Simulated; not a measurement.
# Mn3N4: a trial structure relaxed, part 2 of 3

Where does Mn3N4 go from the start given, structure listed in a database for this formula (P6_3/m, No. 176)?

DFT PBE, scalar-relativistic, plane waves, PAW.

### Step 3. Coarse relaxation

input.yaml

```yaml
crystal:
  lattice:
    - [7.8288216823, 0.0, 0.0]
    - [-3.9144108411, 6.7799584586, 0.0]
    - [0.0, 0.0, 2.620056]
  atoms:
    - { symbol: Mn, position: [0.729752, 0.179559, 0.25] }
    - { symbol: Mn, position: [0.449807, 0.270248, 0.25] }
    - { symbol: Mn, position: [0.820441, 0.550193, 0.25] }
    - { symbol: Mn, position: [0.270248, 0.820441, 0.75] }
    - { symbol: Mn, position: [0.550193, 0.729752, 0.75] }
    - { symbol: Mn, position: [0.179559, 0.449807, 0.75] }
    - { symbol: "N", position: [0.990362, 0.316856, 0.25] }
    - { symbol: "N", position: [0.326494, 0.009638, 0.25] }
    - { symbol: "N", position: [0.683144, 0.673506, 0.25] }
    - { symbol: "N", position: [0.009638, 0.683144, 0.75] }
    - { symbol: "N", position: [0.673506, 0.990362, 0.75] }
    - { symbol: "N", position: [0.316856, 0.326494, 0.75] }
    - { symbol: "N", position: [0.33333333, 0.66666667, 0.25] }
    - { symbol: "N", position: [0.66666667, 0.33333333, 0.75] }
basis:
  ecutwfc: 420
kpoints:
  mp_grid: { grid: [3, 3, 6] }
hamiltonian:
  xc: pbe
scf:
  occupations: { method: gaussian, width: 0.1 }
  lower_state_search: "off"
output:
  forces: true
  stress: true
  eigenvalues: true
relax:
  adjacent_minimum: "off"
  f_tol: 0.04
  max_steps: 70
  cell: { stress_tol: 0.4 }
```

Started as:

```
$ dft run input.yaml --threads 1 --pin off --max-ram 2560MiB --backend cpu --events-out ev --progress --plain --runs-dir out
```

Standard output:

```text
Warning: RAYON_NUM_THREADS=1 ignored (pool sized by the plan → 1); use --threads N
Engine: dft, aarch64-unknown-linux-gnu
Pseudopotentials: kind: paw
Pseudopotential: Mn, paw, valence charge 15, recommended cutoff 420 eV (normal), Mn.paw
Pseudopotential: N, paw, valence charge 5, recommended cutoff 420 eV (normal), N.paw
Functional definition: PBE
  parameter kappa = 0.804
  parameter beta = 0.06672455060314922
  exchange = pbe_x(kappa = kappa, mu = beta*pi^2/3)
  correlation = pbe_c(beta = beta)
Crystal: 14 atoms, lattice volume = 139.070 Å³
Basis set: ecut = 420 eV, 2751 PW (Γ), exchange–correlation on 108×108×36 points (8 copies of the dense FFT grid, shifted against one another)
Bands: 79, of which v1, the nominal top of the filled ones, is band 65 counted from 1 (64 counted from 0)
Symmetry: 12 space group operations
Space group: P63/m (ITA 176), of the structure as read, at distance tolerance 5.2e-5 Å
k-points: 12 of 54
Non-local potential: Mn, projectors of the file, l = 0: 3, l = 1: 2, l = 2: 3, l = 3: 1
Non-local potential: N, projectors of the file, l = 0: 2, l = 1: 2, l = 2: 1
PAW form: soft (Blöchl's): semilocal exchange-correlation on the pseudo side does not see the compensation charge
PAW one-centre angular grid: Mn, 590 points (default); XC on 64 Gauss nodes
PAW one-centre angular grid: N, 110 points (default); XC on 64 Gauss nodes
Initial density: superposition of atomic densities (neutral atoms: chi_scale 0, normalization atom), corrected by the library's trained network
Initial wavefunctions: pseudopotential atomic-orbital guess
Functional: x = pbe(κ = 0.804, μ = 0.2195149727645171), c = pbe(β = 0.06672455060314922)
SCF iter   1: F=—  HF=-26465.779304 eV  |F-HF|=—  |Δ(HF+E_count)|=         —  Δρ=1.60e-2  dr2=1.84e-1  ethr=1.77e-3  ⟨swp⟩=6.1  Hψ=3369  notcnv=0
preconditioner: auto → LDOS  [metal: Δε(μ)=0.055 eV  Ē_g=7.218 eV  σ=0.100 eV  W_gap=0.29  n_scr=44 (ndim 8)  ℏωp=28.5 eV  f_vac=0.103  D(μ)=7.51/eV (n_scr^D=74)  β→1.0]
SCF iter   2: F=—  HF=-26465.805231 eV  |F-HF|=—  |Δ(HF+E_count)|=   2.59e-2  Δρ=1.40e-2  dr2=2.53e-1  ethr=1.41e-4  ⟨swp⟩=2.0  Hψ=1664  notcnv=0  defer=50
SCF iter   3: F=—  HF=-26465.780674 eV  |F-HF|=—  |Δ(HF+E_count)|=   2.46e-2  Δρ=5.67e-3  dr2=4.44e-2  ethr=1.41e-4  ⟨swp⟩=2.1  Hψ=1427  notcnv=0  defer=50
SCF iter   4: F=—  HF=-26465.776067 eV  |F-HF|=—  |Δ(HF+E_count)|=   4.61e-3  Δρ=8.64e-4  dr2=8.11e-4  ethr=3.41e-5  ⟨swp⟩=2.0  Hψ=1145  notcnv=0  defer=50
SCF iter   5: F=—  HF=-26465.775826 eV  |F-HF|=—  |Δ(HF+E_count)|=   2.40e-4  Δρ=1.11e-4  dr2=1.28e-5  ethr=6.24e-7  ⟨swp⟩=2.0  Hψ=1365  notcnv=0  defer=50
SCF iter   6: F=—  HF=-26465.775810 eV  |F-HF|=—  |Δ(HF+E_count)|=   1.66e-5  Δρ=3.00e-5  dr2=1.46e-6  ethr=9.84e-9  ⟨swp⟩=2.2  Hψ=1736  notcnv=0  defer=23
SCF iter   7: F=—  HF=-26465.775810 eV  |F-HF|=—  |Δ(HF+E_count)|=   1.45e-7  Δρ=1.22e-5  dr2=1.74e-7  ethr=1.12e-9  ⟨swp⟩=2.0  Hψ=1299  notcnv=0  defer=23
SCF iter   8: F=-26465.775810 eV  HF=-26465.775810 eV  |F-HF|=1.01e-9  |Δ(HF+E_count)|=   2.96e-8  Δρ=1.92e-6  dr2=5.70e-9  ethr=7.69e-11  ⟨swp⟩=10.2  Hψ=3814  notcnv=0
SCF 1 converged in 8 iterations: F = -26465.775810 eV  dr2 = 5.70e-9
relax step   1: F+E_penalty+E_count = -26465.77581009 eV  Δ(F+E_penalty+E_count) = +0.000e0 eV  max|allowed force component| = 7.053e-1 eV/Å  Δτ_max = 0.0000 Å  P = -2.626 GPa  Ω = 139.070 Å³  (8 SCF iters, dr2 threshold 1.00e-7 eV, accepted)
Crystal: 14 atoms, lattice volume = 138.444 Å³
Basis set: ecut = 420 eV, 2727 PW (Γ), exchange–correlation on 108×108×36 points (8 copies of the dense FFT grid, shifted against one another)
Initial density: handed on by an earlier stage of this run
Initial wavefunctions: those handed on with the density
iter 1 solved again at ethr=5.00e-5 eV; its pass at ethr=3.10e-3 eV (dr2=6.50e-2 eV) is discarded
SCF iter   1: F=—  HF=-26465.823329 eV  |F-HF|=—  |Δ(HF+E_count)|=         —  Δρ=4.99e-3  dr2=5.09e-2  ethr=5.00e-5  ⟨swp⟩=1.5  Hψ=3515  notcnv=0
preconditioner: auto → LDOS  [metal: Δε(μ)=0.030 eV  Ē_g=7.282 eV  σ=0.100 eV  W_gap=0.16  n_scr=44 (ndim 8)  ℏωp=28.6 eV  f_vac=0.102  D(μ)=7.30/eV (n_scr^D=74)  β→1.0]
SCF iter   2: F=—  HF=-26465.826644 eV  |F-HF|=—  |Δ(HF+E_count)|=   3.31e-3  Δρ=6.60e-3  dr2=8.77e-2  ethr=3.92e-5  ⟨swp⟩=2.2  Hψ=1581  notcnv=0
SCF iter   3: F=—  HF=-26465.816652 eV  |F-HF|=—  |Δ(HF+E_count)|=   9.99e-3  Δρ=5.82e-4  dr2=5.83e-4  ethr=3.92e-5  ⟨swp⟩=2.0  Hψ=1279  notcnv=0
SCF iter   4: F=—  HF=-26465.816568 eV  |F-HF|=—  |Δ(HF+E_count)|=   8.45e-5  Δρ=1.95e-4  dr2=3.34e-5  ethr=4.49e-7  ⟨swp⟩=2.1  Hψ=1492  notcnv=0
SCF iter   5: F=-26465.816567 eV  HF=-26465.816567 eV  |F-HF|=4.59e-7  |Δ(HF+E_count)|=   1.67e-7  Δρ=3.14e-5  dr2=1.12e-6  ethr=1.08e-9  ⟨swp⟩=8.0  Hψ=5244  notcnv=0
SCF 2 converged in 5 iterations: F = -26465.816567 eV  dr2 = 1.12e-6
relax step   2: F+E_penalty+E_count = -26465.81656690 eV  Δ(F+E_penalty+E_count) = -4.076e-2 eV  max|allowed force component| = 3.710e-1 eV/Å  Δτ_max = 0.0093 Å  P = -1.179 GPa  Ω = 138.444 Å³  energy of the carried Pulay correction = +2.138e-3 eV  (5 SCF iters, dr2 threshold 1.40e-6 eV, accepted)
Crystal: 14 atoms, lattice volume = 137.973 Å³
iter 1 solved again at ethr=4.86e-5 eV; its pass at ethr=3.10e-3 eV (dr2=6.32e-2 eV) is discarded
SCF iter   1: F=—  HF=-26465.840689 eV  |F-HF|=—  |Δ(HF+E_count)|=         —  Δρ=4.85e-3  dr2=4.99e-2  ethr=4.86e-5  ⟨swp⟩=1.4  Hψ=3515  notcnv=0
preconditioner: auto → LDOS  [metal: Δε(μ)=0.022 eV  Ē_g=7.306 eV  σ=0.100 eV  W_gap=0.12  n_scr=44 (ndim 8)  ℏωp=28.6 eV  f_vac=0.100  D(μ)=7.13/eV (n_scr^D=74)  β→1.0]
SCF iter   2: F=—  HF=-26465.844351 eV  |F-HF|=—  |Δ(HF+E_count)|=   3.66e-3  Δρ=6.29e-3  dr2=8.67e-2  ethr=3.84e-5  ⟨swp⟩=2.3  Hψ=1598  notcnv=0
SCF iter   3: F=—  HF=-26465.833722 eV  |F-HF|=—  |Δ(HF+E_count)|=   1.06e-2  Δρ=5.15e-4  dr2=3.71e-4  ethr=3.84e-5  ⟨swp⟩=2.2  Hψ=1361  notcnv=0
SCF iter   4: F=—  HF=-26465.833656 eV  |F-HF|=—  |Δ(HF+E_count)|=   6.53e-5  Δρ=2.29e-4  dr2=4.68e-5  ethr=2.86e-7  ⟨swp⟩=2.3  Hψ=1463  notcnv=0
SCF iter   5: F=-26465.833655 eV  HF=-26465.833655 eV  |F-HF|=1.50e-7  |Δ(HF+E_count)|=   9.73e-7  Δρ=3.49e-5  dr2=1.05e-6  ethr=1.08e-9  ⟨swp⟩=8.4  Hψ=5333  notcnv=0
SCF 3 converged in 5 iterations: F = -26465.833655 eV  dr2 = 1.05e-6
relax step   3: F+E_penalty+E_count = -26465.83365512 eV  Δ(F+E_penalty+E_count) = -1.709e-2 eV  max|allowed force component| = 4.809e-2 eV/Å  Δτ_max = 0.0105 Å  P = +0.082 GPa  Ω = 137.973 Å³  energy of the carried Pulay correction = +3.754e-3 eV  (5 SCF iters, dr2 threshold 1.40e-6 eV, accepted)
Crystal: 14 atoms, lattice volume = 138.034 Å³
iter 1 solved again at ethr=1.02e-6 eV; its pass at ethr=3.10e-3 eV (dr2=1.32e-3 eV) is discarded
SCF iter   1: F=—  HF=-26465.834708 eV  |F-HF|=—  |Δ(HF+E_count)|=         —  Δρ=1.91e-3  dr2=1.22e-3  ethr=1.02e-6  ⟨swp⟩=2.0  Hψ=3919  notcnv=0
preconditioner: auto → LDOS  [metal: Δε(μ)=0.006 eV  Ē_g=7.303 eV  σ=0.100 eV  W_gap=0.03  n_scr=44 (ndim 8)  ℏωp=28.6 eV  f_vac=0.101  D(μ)=7.21/eV (n_scr^D=74)  β→1.0]
SCF iter   2: F=—  HF=-26465.834894 eV  |F-HF|=—  |Δ(HF+E_count)|=   1.86e-4  Δρ=7.54e-4  dr2=4.46e-4  ethr=9.40e-7  ⟨swp⟩=2.0  Hψ=1702  notcnv=0
SCF iter   3: F=—  HF=-26465.834772 eV  |F-HF|=—  |Δ(HF+E_count)|=   1.23e-4  Δρ=1.85e-4  dr2=5.11e-5  ethr=3.43e-7  ⟨swp⟩=2.0  Hψ=1386  notcnv=0
SCF iter   4: F=—  HF=-26465.834731 eV  |F-HF|=—  |Δ(HF+E_count)|=   4.05e-5  Δρ=6.63e-5  dr2=4.82e-6  ethr=3.93e-8  ⟨swp⟩=2.0  Hψ=1334  notcnv=0
SCF iter   5: F=-26465.834731 eV  HF=-26465.834731 eV  |F-HF|=3.69e-8  |Δ(HF+E_count)|=   6.62e-7  Δρ=1.08e-5  dr2=6.69e-8  ethr=1.11e-10  ⟨swp⟩=5.5  Hψ=4883  notcnv=0
SCF 4 converged in 5 iterations: F = -26465.834731 eV  dr2 = 6.69e-8
relax step   4: F+E_penalty+E_count = -26465.83473063 eV  Δ(F+E_penalty+E_count) = -1.076e-3 eV  max|allowed force component| = 3.725e-2 eV/Å  Δτ_max = 0.0064 Å  P = +0.144 GPa  Ω = 138.034 Å³  energy of the carried Pulay correction = +3.545e-3 eV  (5 SCF iters, dr2 threshold 1.45e-7 eV, accepted)
Initial wavefunctions: pseudopotential atomic-orbital guess (no wavefunctions were taken with the density)
iter 1 solved again at ethr=4.20e-7 eV; its pass at ethr=3.10e-3 eV (dr2=5.47e-4 eV) is discarded
SCF iter   1: F=—  HF=-26465.831605 eV  |F-HF|=—  |Δ(HF+E_count)|=         —  Δρ=4.23e-5  dr2=4.53e-7  ethr=4.20e-7  ⟨swp⟩=3.8  Hψ=6049  notcnv=0
eigensolver tolerance schedule: the retry pair's looser diagonalisation over-reported the residual by 1204.28 of it (diagonalisation noise at 0.20 of the residual, at the tolerance the schedule requests for it); recorded, not acted on — ethr = c·dr2/N_el stays at c = 1.0e-1
preconditioner: auto → LDOS  [metal: Δε(μ)=0.006 eV  Ē_g=7.302 eV  σ=0.100 eV  W_gap=0.04  n_scr=44 (ndim 8)  ℏωp=28.6 eV  f_vac=0.101  D(μ)=7.19/eV (n_scr^D=74)  β→1.0]
SCF iter   2: F=—  HF=-26465.831584 eV  |F-HF|=—  |Δ(HF+E_count)|=   2.14e-5  Δρ=2.26e-5  dr2=6.88e-7  ethr=3.49e-10  ⟨swp⟩=3.0  Hψ=2224  notcnv=0
SCF iter   3: F=—  HF=-26465.831583 eV  |F-HF|=—  |Δ(HF+E_count)|=   1.10e-7  Δρ=7.42e-6  dr2=1.02e-7  ethr=3.49e-10  ⟨swp⟩=2.0  Hψ=1423  notcnv=0
SCF iter   4: F=-26465.831583 eV  HF=-26465.831583 eV  |F-HF|=5.05e-9  |Δ(HF+E_count)|=   9.83e-9  Δρ=2.25e-6  dr2=5.17e-9  ethr=6.89e-12  ⟨swp⟩=6.0  Hψ=4352  notcnv=0
SCF 5 converged in 4 iterations: F = -26465.831583 eV  dr2 = 5.17e-9
relax step   5: F+E_penalty+E_count = -26465.83158339 eV  Δ(F+E_penalty+E_count) = +3.147e-3 eV  max|allowed force component| = 3.726e-2 eV/Å  Δτ_max = 0.0000 Å  P = +0.103 GPa  Ω = 138.034 Å³  stress off target by 1.81e-1 GPa  SCF on the basis re-selected at this cell (its energy is not comparable with the rows above)  (4 SCF iters)
basis re-selected at this cell: Δ(F+E_penalty+E_count) = +3.147e-3 eV, ΔP = -0.041 GPa vs the last step (what re-selecting the basis moved, of the pressure what is left beyond the Pulay correction that the steps carried, after the strain that the cell walked since its last selection, with what the two solves' SCF thresholds leave and, on support functions, any second-order correction that the steps lacked; it is no measure of the basis error at this ecutwfc). This SCF's stress stands 1.81e-1 GPa from its target on what of the cell is left free (relax.cell.stress_tol is 4.00e-1 GPa) and its largest allowed force component is 3.73e-2 eV/Å (relax.f_tol is 4.00e-2 eV/Å): within both
SCF converged after 4 iterations
Free energy (F): -26465.831583 eV
Harris-Foulkes:  -26465.831583 eV  (|F-HF|=5.05e-9)
Internal energy: -26465.795617 eV  (E = F + TS)
E sigma→0 (E₀):  -26465.813600 eV
Entropy (-TS):   -0.035966 eV (-2.569 meV/atom)
Fermi energy:    12.620309 eV
--- Per-component energies (eV) ---
  E_band       = -1554.988657
  E_kinetic    = 2880.498222
  E_local      = -17085.296264  (includes V_loc(G=0)·N_el)
  E_nonlocal   = 1778.654841
  E_hartree    = 7127.968372
  E_xc         = -1169.225390
  E_vxc        = -1493.330315  (∫ρ·V_xc dr)
  E_paw        = -8785.437952  (= ΣΔE_a)
  E_vpaw       = -1891.462346  (= ΣTr[D̂ρ^β])
  E_aug_tail   = 0.000693  (compensation charges beyond the density's cutoff)
  E_ewald      = -11212.958140
  E_smearing   = -0.035966  (= −TS)
  E_closure    = 0.000000  (closes the sum)
  Σ components = -26465.831583   (vs F -26465.831583, Δ=0.00e0)
--- Forces (eV/Å), atoms counted from 1 ---
  atom   1  Mn     0.01717284    -0.02099981     0.00000000
  atom   2  Mn    -0.02677279    -0.00437221     0.00000000
  atom   3  Mn     0.00959995     0.02537202     0.00000000
  atom   4  Mn    -0.01717284     0.02099981     0.00000000
  atom   5  Mn     0.02677279     0.00437221     0.00000000
  atom   6  Mn    -0.00959995    -0.02537202     0.00000000
  atom   7  N      0.03726116    -0.00728133     0.00000000
  atom   8  N     -0.02493640    -0.02862845     0.00000000
  atom   9  N     -0.01232477     0.03590978     0.00000000
  atom  10  N     -0.03726116     0.00728133     0.00000000
  atom  11  N      0.02493640     0.02862845     0.00000000
  atom  12  N      0.01232477    -0.03590978     0.00000000
  atom  13  N     -0.00000000     0.00000000     0.00000000
  atom  14  N      0.00000000    -0.00000000     0.00000000
  max |Σ_I F_I| component: 4.63e-18 eV/Å
--- Stress (GPa, compression-positive) ---
        0.180696      -0.000000       0.000000
        0.000000       0.180696       0.000000
        0.000000       0.000000      -0.053079
  P = ⅓ Tr σ = 0.1028 GPa (1.028 kbar)
--- Band table (eV; the first three rows and the last of 12) ---
  k-point 0: bands = ["-67.2787", "-67.2754", "-67.2587", "-67.2587", "-67.2577", "-67.2577", "-36.1242", "-36.1242", "-36.1224", "-36.1127", "-36.1111", "-36.1111", "-36.0649", "-36.0380", "-35.9617", "-35.9617", "-35.9563", "-35.9563", "-35.9267", "-35.9188", "-35.9067", "-35.9067", "-35.9037", "-35.9037", "-4.6505", "-3.8476", "-2.5739", "-2.5739", "-2.5123", "-2.5123", "-2.2541", "-1.7210", "5.4855", "5.4855", "5.6968", "5.6968", "6.4209", "6.5575", "7.0739", "7.5948", "7.5948", "7.6718", "7.6718", "7.8248", "7.8810", "9.0514", "9.0514", "9.1772", "9.1772", "9.2736", "9.2736", "9.3785", "9.3785", "10.0909", "10.3411", "10.9465", "10.9961", "10.9961", "11.0576", "11.8050", "11.8741", "11.8741", "12.0483", "12.0483", "12.0740", "12.2562", "12.2562", "12.4777", "13.2833", "13.2833", "13.8145", "13.8145", "13.9402", "14.2864", "14.3339", "15.2708", "15.2708", "15.4780", "15.4780"]
  k-point 1: bands = ["-67.2709", "-67.2680", "-67.2513", "-67.2513", "-67.2504", "-67.2504", "-36.1159", "-36.1159", "-36.1110", "-36.1041", "-36.1041", "-36.1018", "-36.0573", "-36.0331", "-35.9968", "-35.9903", "-35.9756", "-35.9756", "-35.9736", "-35.9736", "-35.9522", "-35.9522", "-35.9473", "-35.9473", "-4.2256", "-3.5576", "-2.3159", "-2.3159", "-2.2808", "-2.2808", "-2.1982", "-1.6279", "5.8581", "5.8581", "5.9431", "5.9431", "6.4959", "6.5183", "7.2156", "7.2296", "7.2296", "7.3189", "7.4238", "7.5173", "7.5173", "8.6079", "8.6079", "8.7988", "8.7988", "9.0927", "9.2242", "9.2242", "9.4515", "9.8067", "9.8067", "11.0454", "11.1208", "11.1208", "11.4803", "11.5346", "11.5687", "11.5687", "11.9666", "11.9666", "12.3645", "12.7550", "12.7550", "13.0520", "13.5127", "13.5373", "13.5373", "13.9164", "13.9164", "14.5850", "14.6138", "14.6185", "14.6185", "15.3907", "15.3907"]
  k-point 2: bands = ["-67.2552", "-67.2535", "-67.2363", "-67.2363", "-67.2358", "-67.2358", "-36.1379", "-36.1338", "-36.1171", "-36.1171", "-36.1121", "-36.1121", "-36.0908", "-36.0908", "-36.0878", "-36.0878", "-36.0871", "-36.0807", "-36.0379", "-36.0233", "-35.9352", "-35.9352", "-35.9325", "-35.9325", "-3.1953", "-2.9458", "-2.0499", "-1.7745", "-1.7745", "-1.7672", "-1.7672", "-1.4356", "5.4316", "5.6651", "6.0490", "6.0490", "6.0638", "6.0638", "6.7839", "7.1635", "7.2106", "7.2106", "7.4989", "7.5397", "7.5397", "7.8807", "7.8807", "8.3286", "8.4129", "8.4348", "8.4348", "9.3011", "9.3011", "9.7049", "9.7049", "10.1126", "11.1790", "11.1790", "11.5986", "11.5986", "12.0949", "12.2373", "12.2373", "12.3131", "12.9921", "13.2303", "13.2303", "13.3024", "13.4033", "13.4033", "13.7510", "14.0090", "14.0090", "14.5371", "14.5371", "14.5584", "14.6805", "14.7220", "14.7220"]
  k-point 11: bands = ["-67.2468", "-67.2468", "-67.2286", "-67.2286", "-67.2286", "-67.2286", "-36.2058", "-36.2058", "-36.1779", "-36.1779", "-36.1778", "-36.1778", "-36.0855", "-36.0855", "-36.0851", "-36.0851", "-36.0732", "-36.0732", "-36.0234", "-36.0234", "-35.9255", "-35.9255", "-35.9254", "-35.9254", "-2.6133", "-2.6133", "-1.5998", "-1.5998", "-1.4943", "-1.4943", "-1.4702", "-1.4702", "4.6128", "4.6128", "5.9534", "5.9534", "6.1826", "6.1826", "6.7543", "6.7543", "7.1915", "7.1915", "7.2611", "7.2611", "7.6577", "7.6577", "8.1172", "8.1172", "8.1471", "8.1471", "9.2183", "9.2183", "9.2566", "9.2566", "9.8957", "9.8957", "11.4677", "11.4677", "11.9643", "11.9643", "12.1014", "12.1014", "12.4776", "12.4776", "13.0503", "13.0503", "13.4675", "13.4675", "13.5639", "13.5639", "13.6431", "13.6431", "14.1014", "14.1014", "14.4372", "14.4372", "14.6688", "14.6688", "15.0992"]
--- Relaxed structure (4 steps of the walk, 4 accepted, 1 SCFs on fresh bases) ---
  F+E_penalty+E_count = -26465.83158339 eV   max|allowed force component| = 3.726e-2 eV/Å   (the final SCF, on the basis selected at the relaxed cell)
  cell:  # Å, volume = 138.0339 Å³
    - [7.811678390881746, -2.880433842440552e-11, 0.0]
    - [-3.9058391954159277, 6.76511193271194, 0.0]
    - [0.0, 0.0, 2.61195919098383]
  atoms:
    - { symbol: Mn, position: [0.7311707989034292, 0.1781502395860892, 0.24999999999999992] }
    - { symbol: Mn, position: [0.4469794406826596, 0.2688292010965704, 0.24999999999999992] }
    - { symbol: Mn, position: [0.8218497604139108, 0.5530205593173403, 0.24999999999999992] }
    - { symbol: Mn, position: [0.26882920109657044, 0.8218497604139106, 0.7499999999999997] }
    - { symbol: Mn, position: [0.5530205593173403, 0.7311707989034294, 0.7499999999999997] }
    - { symbol: Mn, position: [0.17815023958608922, 0.44697944068265955, 0.7499999999999997] }
    - { symbol: N, position: [0.9914558735185433, 0.3173450784832708, 0.24999999999999992] }
    - { symbol: N, position: [0.32588920496472706, 0.008544126481456419, 0.24999999999999992] }
    - { symbol: N, position: [0.682654921516729, 0.6741107950352727, 0.24999999999999992] }
    - { symbol: N, position: [0.008544126481456527, 0.6826549215167292, 0.7499999999999997] }
    - { symbol: N, position: [0.6741107950352727, 0.9914558735185433, 0.7499999999999997] }
    - { symbol: N, position: [0.31734507848327076, 0.3258892049647271, 0.7499999999999997] }
    - { symbol: N, position: [0.33333333333333326, 0.6666666666666665, 0.24999999999999992] }
    - { symbol: N, position: [0.6666666666666665, 0.33333333333333326, 0.7499999999999997] }
```

Wall time 57 s (1 thread of Arm Neoverse V2, shared host); peak memory 0.45 GiB.

Relaxation path:

```
step  energy from step 1 (eV/cell)  largest force component (eV/Å)  pressure (GPa)  volume (Å³)
   1                        0.0000                          0.7053           -2.63       139.07
   2                       -0.0408                          0.3710           -1.18       138.44
   3                       -0.0578                          0.0481            0.08       137.97
   4                       -0.0589                          0.0372            0.14       138.03
   5                       -0.0558                          0.0373            0.10       138.03
```

Step 1 is the start. Step 5 repeats the geometry before it on a plane-wave basis chosen anew for that cell, so its energy need not be comparable with the rows above.

|  | before | after | change |
| --- | --- | --- | --- |
| a (Å) | 7.829 | 7.812 | -0.2 % |
| b (Å) | 7.829 | 7.812 | -0.2 % |
| c (Å) | 2.620 | 2.612 | -0.3 % |
| volume (Å³/atom) | 9.93 | 9.86 | -0.7 % |
| shortest distance (Å) | 1.768 | 1.762 | -0.3 % |
| space group (0.01 Å) | P6_3/m | P6_3/m | same |

The run keeps the 12 symmetry operations of the start, so it could not have lowered the symmetry.

(Continued in part 3 of 3.)
